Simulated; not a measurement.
# C12H16Hf: a spread of methods and bases, part 2 of 2

Gaussian basis; the settings change from run to run.

### 8 PBE-QIDH/def2-mTZVP

Set apart from the defaults: a point charge of -1.00 e beside it, relativity set to none.

in.yaml

```yaml
crystal:
  periodic: [false, false, false]
  atoms:
    - {symbol: C, position_ang: [-2.675696, -0.838286, 2.063149]}
    - {symbol: C, position_ang: [-2.252908, -0.049294, 0.870803]}
    - {symbol: C, position_ang: [-1.934727, -0.560361, -0.404862]}
    - {symbol: C, position_ang: [-1.639315, 0.525278, -1.267395]}
    - {symbol: C, position_ang: [-1.783974, 1.716634, -0.524865]}
    - {symbol: C, position_ang: [-2.140320, 1.359181, 0.792559]}
    - {symbol: Hf, position_ang: [0.181938, 0.473518, 0.392675]}
    - {symbol: C, position_ang: [1.166080, -1.781467, 0.236599]}
    - {symbol: C, position_ang: [2.042816, -1.053194, 1.069017]}
    - {symbol: C, position_ang: [2.642079, -0.046595, 0.282914]}
    - {symbol: C, position_ang: [2.170416, -0.161814, -1.046469]}
    - {symbol: C, position_ang: [2.600815, 0.661646, -2.212388]}
    - {symbol: C, position_ang: [1.252551, -1.232657, -1.067617]}
    - {symbol: H, position_ang: [-3.763455, -0.958098, 2.074901]}
    - {symbol: H, position_ang: [-2.235066, -1.836823, 2.059455]}
    - {symbol: H, position_ang: [-2.377402, -0.342895, 2.987129]}
    - {symbol: H, position_ang: [-1.932238, -1.606333, -0.677425]}
    - {symbol: H, position_ang: [-1.371902, 0.453873, -2.311727]}
    - {symbol: H, position_ang: [-1.623974, 2.718095, -0.891065]}
    - {symbol: H, position_ang: [-2.291603, 2.040359, 1.617611]}
    - {symbol: H, position_ang: [0.845834, 2.147929, -0.087161]}
    - {symbol: H, position_ang: [0.154385, 0.468346, 2.256238]}
    - {symbol: H, position_ang: [0.553740, -2.620060, 0.534960]}
    - {symbol: H, position_ang: [2.204504, -1.218837, 2.122102]}
    - {symbol: H, position_ang: [3.338408, 0.702688, 0.631160]}
    - {symbol: H, position_ang: [2.865642, 1.672706, -1.902284]}
    - {symbol: H, position_ang: [1.812010, 0.735348, -2.963375]}
    - {symbol: H, position_ang: [3.474277, 0.212040, -2.695024]}
    - {symbol: H, position_ang: [0.717076, -1.580919, -1.939625]}
basis:
  gaussian: {orbitals: def2-mTZVP, point_charges: [{charge: -1.00, position_ang: [6.601, -0.490, -0.415]}]}
hamiltonian: {xc: {name: PBE-QIDH}, pseudopotentials: {relativity: none}}
output: {forces: true}
```

The run is started by

```
$ dft run in.yaml --threads 11 --pin off --events-out ev --progress --plain --max-ram 120832MiB --backend cuda --devices 0, --max-vram 75GiB
```

The log of the run, cut to the lines that bear on the results:

```text
Functional definition: PBE-QIDH
  name "PBE-QIDH"
  cite "Brémond, Sancho-García, Pérez-Jiménez & Adamo, J. Chem. Phys. 141, 031101 (2014) doi:10.1063/1.4890314"
  cite "Perdew, Burke & Ernzerhof, Phys. Rev. Lett. 77, 3865 (1996) doi:10.1103/PhysRevLett.77.3865"
[...]
3081 factors; integrals over basis functions are off by at most 1.3e-3 eV
[...]
mean field -13972.49684479 eV, -513.4797881476 hartree, gradient 1.4e-6 eV, S^2 0.000000; 0 other end points of the search recorded, 0 dependent functions left out
12 core orbitals not correlated: weight in the atoms' cores, before any rotation towards them, 1.000 or more for the frozen orbitals, at most 0.000 for the correlated occupied ones
reference -13972.49686550 eV, -513.4797889085 hartree; 38, 38 occupied and 262, 262 virtual orbitals, 3081 factors
second order -58.77945521 eV of doubles, -0.00000000 eV of singles
[...]
Atom 19 at    -2.291603     2.040359     1.617611 Å, force     0.029568    -0.075517    -0.094550 eV/Å
Atom 20 at     0.845834     2.147929    -0.087161 Å, force     0.009314     0.176782     0.001922 eV/Å
Atom 21 at     0.154385     0.468346     2.256238 Å, force    -0.033991     0.041000     0.221148 eV/Å
Atom 22 at     0.553740    -2.620060     0.534960 Å, force     0.089415     0.047249    -0.040524 eV/Å
Atom 23 at     2.204504    -1.218837     2.122102 Å, force     0.040190     0.002507    -0.149989 eV/Å
Atom 24 at     3.338408     0.702688     0.631160 Å, force     0.066395    -0.230745    -0.117551 eV/Å
Atom 25 at     2.865642     1.672706    -1.902284 Å, force     0.003377    -0.200712    -0.022822 eV/Å
Atom 26 at     1.812010     0.735348    -2.963375 Å, force     0.012993    -0.022859     0.100604 eV/Å
Atom 27 at     3.474277     0.212040    -2.695024 Å, force    -0.098775     0.078675     0.228997 eV/Å
Atom 28 at     0.717076    -1.580919    -1.939625 Å, force     0.076251     0.005738     0.073601 eV/Å
Dipole moment:     0.492017    -0.401106    -0.357113 e Å
```

It took 3.9 s on 1 × H100 with 11 threads of AMD EPYC 7R13, shared host; peak host memory 2.4 GiB.

Largest force 0.580 eV/Å, dipole 3.50 D.

### 9 revPBE/def2-TZVP

Set apart from the defaults: multiplicity 3, a point charge of 0.50 e beside it, D3(BJ) with three-body dispersion.

Edit in.yaml of step 8 so:

```diff
@@ -33,4 +33,5 @@
 basis:
-  gaussian: {orbitals: def2-mTZVP, point_charges: [{charge: -1.00, position_ang: [6.601, -0.490, -0.415]}]}
-hamiltonian: {xc: {name: PBE-QIDH}, pseudopotentials: {relativity: none}}
+  gaussian: {orbitals: def2-TZVP, point_charges: [{charge: 0.50, position_ang: [7.395, -0.006, -0.052]}]}
+magnetization: {spin_polarized: true, initial_magnetization: 2}
+hamiltonian: {xc: {name: revPBE}, dispersion: d3bjatm}
 output: {forces: true}
```

The command is unchanged.

The log of the run, cut to the lines that bear on the results:

```text
Functional definition: revPBE
  name "revPBE"
  cite "Zhang & Yang, Phys. Rev. Lett. 80, 890 (1998) doi:10.1103/PhysRevLett.80.890"
  cite "Perdew, Burke & Ernzerhof, Phys. Rev. Lett. 77, 3865 (1996) doi:10.1103/PhysRevLett.77.3865"
[...]
3209 factors; their error is unknown
[...]
mean field -14011.53964584 eV, -514.9145846218 hartree, gradient 1.2e-5 eV, S^2 2.005681; 10 other end points of the search recorded, 0 dependent functions left out
[...]
reference -14011.53973576 eV, -514.9145879265 hartree; 51, 49 occupied and 457, 459 virtual orbitals, 3209 factors
Total energy: -14013.73688217 eV, -514.9953315675 hartree
Atom 0 at    -2.675696    -0.838286     2.063149 Å, force    -0.079796    -0.018363    -0.017035 eV/Å
Atom 1 at    -2.252908    -0.049294     0.870803 Å, force     0.063627    -0.441960     1.051772 eV/Å
[...]
Atom 19 at    -2.291603     2.040359     1.617611 Å, force    -0.087314     0.155247     0.135336 eV/Å
Atom 20 at     0.845834     2.147929    -0.087161 Å, force     0.292903     0.716404    -0.344040 eV/Å
Atom 21 at     0.154385     0.468346     2.256238 Å, force    -0.147782    -0.070197     0.843935 eV/Å
Atom 22 at     0.553740    -2.620060     0.534960 Å, force    -0.150203    -0.181169     0.088103 eV/Å
Atom 23 at     2.204504    -1.218837     2.122102 Å, force     0.032231    -0.081092     0.264400 eV/Å
Atom 24 at     3.338408     0.702688     0.631160 Å, force     0.144193     0.168598     0.108794 eV/Å
Atom 25 at     2.865642     1.672706    -1.902284 Å, force     0.069320     0.228741     0.057014 eV/Å
Atom 26 at     1.812010     0.735348    -2.963375 Å, force    -0.144173     0.012958    -0.174859 eV/Å
Atom 27 at     3.474277     0.212040    -2.695024 Å, force     0.286897    -0.114761    -0.231684 eV/Å
Atom 28 at     0.717076    -1.580919    -1.939625 Å, force    -0.139615    -0.087078    -0.164877 eV/Å
Dipole moment:    -0.533163    -0.400640    -0.315243 e Å
```

Run time: 15 s. Hardware: 1 × H100 with 11 threads of AMD EPYC 7R13, shared host.

Largest force 1.471 eV/Å, dipole 3.54 D, ⟨S²⟩ 2.006.

### 10 The runs in one table

```
              level  charge  multiplicity               geometry  functions  energy (eV)   time
    PBE0/def2-TZVPP       0             1                relaxed        652   -14002.981  3.2 s
 wB97X/ANO-RCC-VTZP       0             1                relaxed        688  -423088.474   21 s
   SPW92/def2-TZVPD      -1             2                relaxed        631   -13897.041   32 s
   B2PLYP/def2-SVPD       0             1                relaxed        403   -13986.738  5.5 s
  revPBE/def2-TZVPD       0             1                 shaken        631   -14016.343  2.6 s
    HSE06/def2-SVPD       0             1                relaxed        403   -13988.070  2.2 s
PBE-QIDH/def2-mTZVP       0             1  relaxed, point charge        312   -13992.090  3.9 s
   revPBE/def2-TZVP       0             3  relaxed, point charge        508   -14013.737   15 s
```

### 11 Outcome

The summary covers parts 1 to 2.

```
                                         quantity                   value
                                             runs                       8
                                         quickest  HSE06/def2-SVPD, 2.2 s
                                          slowest  SPW92/def2-TZVPD, 32 s
spread of total energies, same state and geometry             409101.7 eV
                  dipole, same state and geometry          2.27 to 2.36 D
```

**Reading.** SPW92/def2-TZVPD took 15 times as long as HSE06/def2-SVPD. The jobs differ in tasks and options as well as level. The totals spread over 409102 eV; they can't be compared across methods or bases. Some of these runs are scalar-relativistic and others not, which shifts the totals of all-electron atoms past neon by eV; core potentials, where a basis has them, take the core out of the total altogether. At the PBE0-D4/def2-TZVP geometry and in the same state, runs without warnings or point charges leave forces up to 0.38 eV/Å (B2PLYP/def2-SVPD). At that geometry and state the dipole changes by 4 % between the lowest and highest value.
